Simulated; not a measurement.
# Cr (Im-3m): magnetic orders compared, part 2 of 2

Which of a few magnetic orders of Cr (Im-3m) is lowest at one geometry?

DFT PBE, scalar-relativistic, plane waves, PAW.

### 7 Relaxing the chosen order

input.yaml reads:

```yaml
crystal:
  lattice:
    - [2.8482214452, 0.0, 0.0]
    - [0.0, 2.8482214452, 0.0]
    - [0.0, 0.0, 2.8482214452]
  atoms:
    - { symbol: Cr, position: [0.0, 0.0, 0.0], spin: 0.98 }
    - { symbol: Cr, position: [0.5, 0.5, 0.5], spin: -0.98 }
basis:
  ecutwfc: 420
  ecutrho_ratio: 4
kpoints:
  mp_grid: { grid: [16, 16, 16] }
hamiltonian:
  xc: pbe
scf:
  occupations: { method: gaussian, width: 0.05 }
  lower_state_search: "off"
output:
  forces: true
  stress: true
  eigenvalues: true
  populations: true
magnetization:
  spin_polarized: true
relax:
  f_tol: 0.01
  max_steps: 30
  cell: { stress_tol: 0.05 }
checkpoint:
  read: start.run
  write: ck
  compress: false
  write_wavefunctions: false
  write_every: 100000
```

It reads its starting density from start.run, saved by an earlier run on this cell.

Launch:

```sh
$ dft run input.yaml --threads 2 --pin off --max-ram 5120MiB --backend cpu --events-out ev --progress --plain --runs-dir out
```

The program printed:

```text
Warning: checkpoint.read: spin seed differs: saved 283472bac3b3…, current 0cf41a13e5ef…; the loaded state replaces the seed-built initial guess (but the starting_ns of a DFT+U solve that opens without the state's occupation matrices), so the run may converge into the producing seed's basin, or, where the symmetry group that follows from this deck's starting moments and starting_ns does not hold the saved magnetisation, lose that magnetisation at its first build. Where atoms have moved since the state was saved, this difference can also decide whether moments are moved with them. A self-consistent run of this deck without the state starts from its starting moments and, under a DFT+U term, its starting_ns
Warning: RAYON_NUM_THREADS=2 ignored (pool sized by the plan → 2); use --threads N
Engine: dft, x86_64-unknown-linux-gnu
Pseudopotentials: kind: paw
Pseudopotential: Cr, paw, valence charge 14, recommended cutoff 420 eV (normal), Cr.paw
Functional definition: PBE
  parameter kappa = 0.804
  parameter beta = 0.06672455060314922
  exchange = pbe_x(kappa = kappa, mu = beta*pi^2/3)
  correlation = pbe_c(beta = beta)
Crystal: 2 atoms, lattice volume = 23.106 Å³
Basis set: ecut = 420 eV, 461 PW (Γ), exchange–correlation on 40×40×40 points (8 copies of the dense FFT grid, shifted against one another)
Bands: 19, of which v1, the nominal top of the filled ones, is band 14 counted from 1 (13 counted from 0)
Symmetry: 48 space group operations
Space group: Pm-3m (ITA 221), of the structure as read, at distance tolerance 2.8e-5 Å
Magnetic group: BNS 221.97 (UNI 1599), of the structure as read, at distance tolerance 2.8e-5 Å
k-points: 165 of 4096
Non-local potential: Cr, projectors of the file, l = 0: 3, l = 1: 2, l = 2: 3, l = 3: 1
PAW form: soft (Blöchl's): semilocal exchange-correlation on the pseudo side does not see the compensation charge
PAW one-centre angular grid: Cr, 590 points (default); XC on 64 Gauss nodes
Initial density: read from a saved state, or passed on in memory by an earlier SCF of this step, an earlier step, the calling program or the single point that the run made first
Stability of the state it starts from, as read at its close in the collinear treatment: not read negative (Ritz values of 1 − χ₀K, real part plus size of imaginary part, from 0.18 to 0.18, by its mixing steps under the symmetry group of the SCF that read it); its run was given moments
Starting moments: Σ|m| = 1.96 μB on 2 of 2 sites; this step starts from the density that it was given
Initial wavefunctions: pseudopotential atomic-orbital guess
Functional: x = pbe(κ = 0.804, μ = 0.2195149727645171), c = pbe(β = 0.06672455060314922)
the translation (0.5, 0.5, 0.5) carries every atom to within crystal.symmetry.tolerance of an atom of its element with the starting moment reversed, but both spin channels are solved: the run starts from a saved state that isn't shown to keep it, or this solve from the single point that its walk made first
iter 1 solved again at ethr=1.84e-8 eV; its pass at ethr=3.10e-3 eV (dr2=5.14e-6 eV) is discarded
SCF iter   1: F=—  HF=-6755.492704 eV  |F-HF|=—  |Δ(HF+E_count)|=         —  Δρ=2.34e-4 (↑2.34e-4 ↓2.34e-4)  dr2=4.72e-6  dr2_m=7.70e-6  M=0.000 μB ∫|m|=1.923 μB  β_m=0.30  ethr=1.84e-8  ⟨swp⟩=2.8  Hψ=37387  notcnv=0
preconditioner: auto → none  [metal: Δε(μ)=0.011 eV  Ē_g=4.139 eV  σ=0.050 eV  W_gap=0.12  n_scr=6 (ndim 8)  ℏωp=26.8 eV  f_vac=0.000  D(μ)=0.79/eV (n_scr^D=6)]
SCF iter   2: F=—  HF=-6755.492706 eV  |F-HF|=—  |Δ(HF+E_count)|=   1.84e-6  Δρ=1.95e-4 (↑1.95e-4 ↓1.95e-4)  dr2=1.77e-6  dr2_m=6.24e-6  M=-0.000 μB ∫|m|=1.924 μB  β_m=0.63  ethr=1.69e-8  ⟨swp⟩=2.0  Hψ=7554  notcnv=0
SCF iter   3: F=—  HF=-6755.492713 eV  |F-HF|=—  |Δ(HF+E_count)|=   7.30e-6  Δρ=1.90e-4 (↑1.90e-4 ↓1.88e-4)  dr2=6.38e-6  dr2_m=5.49e-6  M=0.000 μB ∫|m|=1.928 μB  β_m=0.64  ethr=6.30e-9  ⟨swp⟩=2.0  Hψ=10894  notcnv=0
SCF iter   4: F=—  HF=-6755.492714 eV  |F-HF|=—  |Δ(HF+E_count)|=   7.25e-7  Δρ=1.19e-4 (↑9.99e-5 ↓1.19e-4)  dr2=4.85e-7  dr2_m=2.25e-6  M=-0.000 μB ∫|m|=1.932 μB  β_m=0.32  ethr=6.30e-9  ⟨swp⟩=2.0  Hψ=10896  notcnv=0
SCF iter   5: F=—  HF=-6755.492719 eV  |F-HF|=—  |Δ(HF+E_count)|=   5.46e-6  Δρ=3.21e-4 (↑3.21e-4 ↓1.87e-4)  dr2=7.28e-5  dr2_m=1.09e-6  M=0.000 μB ∫|m|=1.935 μB  β_m=0.10  ethr=1.73e-9  ⟨swp⟩=2.0  Hψ=10755  notcnv=0  recentre
SCF iter   6: F=—  HF=-6755.492715 eV  |F-HF|=—  |Δ(HF+E_count)|=   4.17e-6  Δρ=8.41e-5 (↑7.95e-5 ↓8.41e-5)  dr2=7.00e-8  dr2_m=1.39e-6  M=-0.000 μB ∫|m|=1.934 μB  β_m=0.34  ethr=3.57e-10  ⟨swp⟩=2.1  Hψ=22646  notcnv=0
SCF iter   7: F=—  HF=-6755.492717 eV  |F-HF|=—  |Δ(HF+E_count)|=   1.58e-6  Δρ=4.59e-5 (↑4.11e-5 ↓4.59e-5)  dr2=6.30e-8  dr2_m=3.62e-7  M=-0.000 μB ∫|m|=1.939 μB  β_m=0.77  ethr=2.50e-10  ⟨swp⟩=5.0  Hψ=24778  notcnv=0
iter 8 did not close the SCF: its close was put off for a magnetic moment that had not settled (scf_convergence_deferred on its scf_iter line)
SCF iter   8: F=-6755.492717 eV  HF=-6755.492717 eV  |F-HF|=2.39e-8  |Δ(HF+E_count)|=   4.79e-7  Δρ=1.91e-5 (↑1.69e-5 ↓1.91e-5)  dr2=7.59e-8  dr2_m=5.35e-8  M=-0.000 μB ∫|m|=1.943 μB  β_m=0.88  ethr=2.25e-10  ⟨swp⟩=4.9  Hψ=23226  notcnv=0
SCF iter   9: F=-6755.492717 eV  HF=-6755.492717 eV  |F-HF|=2.92e-10  |Δ(HF+E_count)|=   1.28e-7  Δρ=1.70e-6 (↑1.64e-6 ↓1.70e-6)  dr2=8.55e-10  dr2_m=3.01e-10  M=-0.000 μB ∫|m|=1.943 μB  ethr=2.25e-10  ⟨swp⟩=1.2  Hψ=18535  notcnv=0
SCF 1 converged in 9 iterations: F = -6755.492717 eV  dr2 = 8.55e-10
relax step   1: F+E_penalty+E_count = -6755.49271739 eV  Δ(F+E_penalty+E_count) = +0.000e0 eV  max|allowed force component| = 1.427e-29 eV/Å  Δτ_max = 0.0000 Å  P = +3.816 GPa  Ω = 23.106 Å³  (9 SCF iters, dr2 threshold 1.00e-7 eV, accepted)
[... 15 lines left out ...]
relax step   2: F+E_penalty+E_count = -6755.49706305 eV  Δ(F+E_penalty+E_count) = -4.346e-3 eV  max|allowed force component| = 2.958e-30 eV/Å  Δτ_max = 0.0000 Å  P = +1.320 GPa  Ω = 23.390 Å³  energy of the carried Pulay correction = -1.729e-4 eV  (8 SCF iters, dr2 threshold 2.00e-7 eV, accepted)
[... 14 lines left out ...]
relax step   3: F+E_penalty+E_count = -6755.49763408 eV  Δ(F+E_penalty+E_count) = -5.710e-4 eV  max|allowed force component| = 6.508e-30 eV/Å  Δτ_max = 0.0000 Å  P = +0.075 GPa  Ω = 23.543 Å³  energy of the carried Pulay correction = -2.652e-4 eV  (9 SCF iters, dr2 threshold 2.00e-7 eV, accepted)
[... 12 lines left out ...]
relax step   4: F+E_penalty+E_count = -6755.49763078 eV  Δ(F+E_penalty+E_count) = +3.294e-6 eV  max|allowed force component| = 7.248e-30 eV/Å  Δτ_max = 0.0000 Å  P = +0.001 GPa  Ω = 23.552 Å³  energy of the carried Pulay correction = -2.708e-4 eV  (7 SCF iters, dr2 threshold 1.42e-8 eV, accepted)
[... 13 lines left out ...]
relax step   5: F+E_penalty+E_count = -6755.49791714 eV  Δ(F+E_penalty+E_count) = -2.864e-4 eV  max|allowed force component| = 3.320e-30 eV/Å  Δτ_max = 0.0000 Å  P = +0.017 GPa  Ω = 23.552 Å³  stress off target by 1.68e-2 GPa  SCF on the basis re-selected at this cell (its energy is not comparable with the rows above)  (8 SCF iters)
basis re-selected at this cell: Δ(F+E_penalty+E_count) = -2.864e-4 eV, ΔP = +0.015 GPa vs the last step (what re-selecting the basis moved, of the pressure what is left beyond the Pulay correction that the steps carried, after the strain that the cell walked since its last selection, with what the two solves' SCF thresholds leave and, on support functions, any second-order correction that the steps lacked; it is no measure of the basis error at this ecutwfc). This SCF's stress stands 1.68e-2 GPa from its target on what of the cell is left free (relax.cell.stress_tol is 5.00e-2 GPa) and its largest allowed force component is 3.32e-30 eV/Å (relax.f_tol is 1.00e-2 eV/Å): within both
SCF converged after 8 iterations
Magnetization: -0.0000 μB (14.0000 up, 14.0000 down)
Absolute magnetization: 2.1969 μB (∫|ρ↑−ρ↓|, with the PAW one-centre terms)
Spin contamination: 0.4722 ħ² per cell (⟨S²⟩ above its minimum at these occupations)
Per-site moments (μB) at R_I (Å): [(1.0246625981603574, 1.0239926348837), (-1.024662634271455, 1.0239926348837)]
Free energy (F): -6755.497917 eV
Harris-Foulkes:  -6755.497917 eV  (|F-HF|=1.55e-11)
Internal energy: -6755.496875 eV  (E = F + TS)
E sigma→0 (E₀):  -6755.497396 eV
Entropy (-TS):   -0.001042 eV (-0.521 meV/atom)
Fermi energy:    18.956055 eV
--- Per-component energies (eV) ---
  E_band       = -298.706373
  E_kinetic    = 686.307437
  E_local      = -2385.498427  (includes V_loc(G=0)·N_el)
  E_nonlocal   = 157.502494
  E_hartree    = 1039.708514
  E_xc         = -280.248898
  E_vxc        = -357.553692  (∫ρ·V_xc dr)
  E_paw        = -2390.031650  (= ΣΔE_a)
  E_vpaw       = -478.881893  (= ΣTr[D̂ρ^β])
  E_aug_tail   = 0.000690  (compensation charges beyond the density's cutoff)
  E_ewald      = -3583.237037
  E_smearing   = -0.001042  (= −TS)
  E_closure    = 0.000000  (closes the sum)
  Σ components = -6755.497917   (vs F -6755.497917, Δ=0.00e0)
--- Forces (eV/Å), atoms counted from 1 ---
  atom   1  Cr    -0.00000000     0.00000000    -0.00000000
  atom   2  Cr    -0.00000000     0.00000000     0.00000000
  max |Σ_I F_I| component: 6.44e-30 eV/Å
--- Stress (GPa, compression-positive) ---
        0.016779      -0.000000      -0.000000
       -0.000000       0.016779       0.000000
       -0.000000       0.000000       0.016779
  P = ⅓ Tr σ = 0.0168 GPa (0.168 kbar)
--- Band table (eV; the first three rows and the last of 330) ---
  k-point 0 ↑: bands = ["-53.1744", "-52.0244", "-24.4982", "-24.4982", "-24.4982", "-23.2568", "-23.2568", "-23.2568", "11.1893", "14.8214", "14.8214", "18.1168", "18.1168", "18.1168", "20.2510", "20.2510", "21.6098", "21.6098", "21.6098"]
  k-point 1 ↑: bands = ["-53.1730", "-52.0248", "-24.5015", "-24.4951", "-24.4951", "-23.2660", "-23.2592", "-23.2592", "11.2740", "14.8650", "14.8691", "18.1108", "18.1108", "18.1438", "20.1917", "20.2736", "21.4978", "21.4978", "21.5764"]
  k-point 2 ↑: bands = ["-53.1690", "-52.0258", "-24.5107", "-24.4862", "-24.4862", "-23.2922", "-23.2662", "-23.2662", "11.5245", "14.9946", "15.0038", "18.0958", "18.0958", "18.2237", "20.0172", "20.3392", "21.1972", "21.1972", "21.4782"]
  k-point 164 ↓: bands = ["-53.1065", "-52.0028", "-24.5496", "-24.5496", "-24.5496", "-23.4688", "-23.4688", "-23.4688", "16.4276", "16.4276", "16.4276", "17.1096", "17.1096", "17.1096", "20.1825", "20.1825", "21.0660", "21.0660", "29.0183"]
--- Relaxed structure (4 steps of the walk, 4 accepted, 1 SCFs on fresh bases) ---
  F+E_penalty+E_count = -6755.49791714 eV   max|allowed force component| = 3.320e-30 eV/Å   (the final SCF, on the basis selected at the relaxed cell)
  cell:  # Å, volume = 23.5519 Å³
    - [2.8664359922341744, -3.009265538105056e-36, -6.419766481290786e-35]
    - [2.9089566868348873e-35, 2.8664359922341744, -1.6049416203226965e-35]
    - [-6.419766481290786e-35, -1.6049416203226965e-35, 2.8664359922341744]
  atoms:
    - { symbol: Cr, position: [-4.4022582685570277e-38, 4.4022582678683695e-38, -1.3206774806872233e-37] }
    - { symbol: Cr, position: [0.5, 0.5, 0.5] }
--- Löwdin populations: 2 sites ---
  site symbol       q [e]    m [muB]
     0     Cr     13.9004     1.1593
     1     Cr     13.9004    -1.1593
  spilling = 0.007113 (of n_electrons = 28.000000)
```

Wall time 32 s (2 threads of Intel Xeon at 2.70GHz, shared host); peak memory 0.45 GiB.

Step by step:

```tsv
step	energy from step 1 (meV/atom)	largest force component (eV/Å)	pressure (GPa)	volume (Å³/atom)
1	0.0	0.000	3.82	11.553
2	-2.2	0.000	1.32	11.695
3	-2.5	0.000	0.08	11.771
4	-2.5	0.000	0.00	11.776
5	-2.6	0.000	0.02	11.776
```

Step 1 is the start. Step 5 repeats the geometry before it on a plane-wave basis chosen anew for the final cell, which shifts the energy by -0.1 meV/atom.

In short: volume 11.776 Å³/atom, pressure 0.02 GPa, a metal on this mesh, moments in the atoms' spheres Cr 1.02, -1.02 μB.

### 8 Outcome

This closing draws on all 2 parts.

```
                  quantity                                            value
              orders tried                                                3
                    lowest  antiferromagnetic, propagation vector (1, 1, 1)
      largest moment there                                          0.90 μB
volume in the chosen order                        11.78 Å³/atom at 0.02 GPa
```

In words: Of the orders that kept their pattern, the lowest is: antiferromagnetic, propagation vector (1, 1, 1). Where the order wasn't kept, moments died or turned during the run, so that row belongs to another state than the one started. Under stress at this geometry, and so lower once relaxed: antiferromagnetic, propagation vector (1, 1, 1) (3.7 GPa). Only these orders were tried, at zero temperature; the one found in experiment may not be among them. A run loses the moments it was seeded with; other starts can end magnetic.
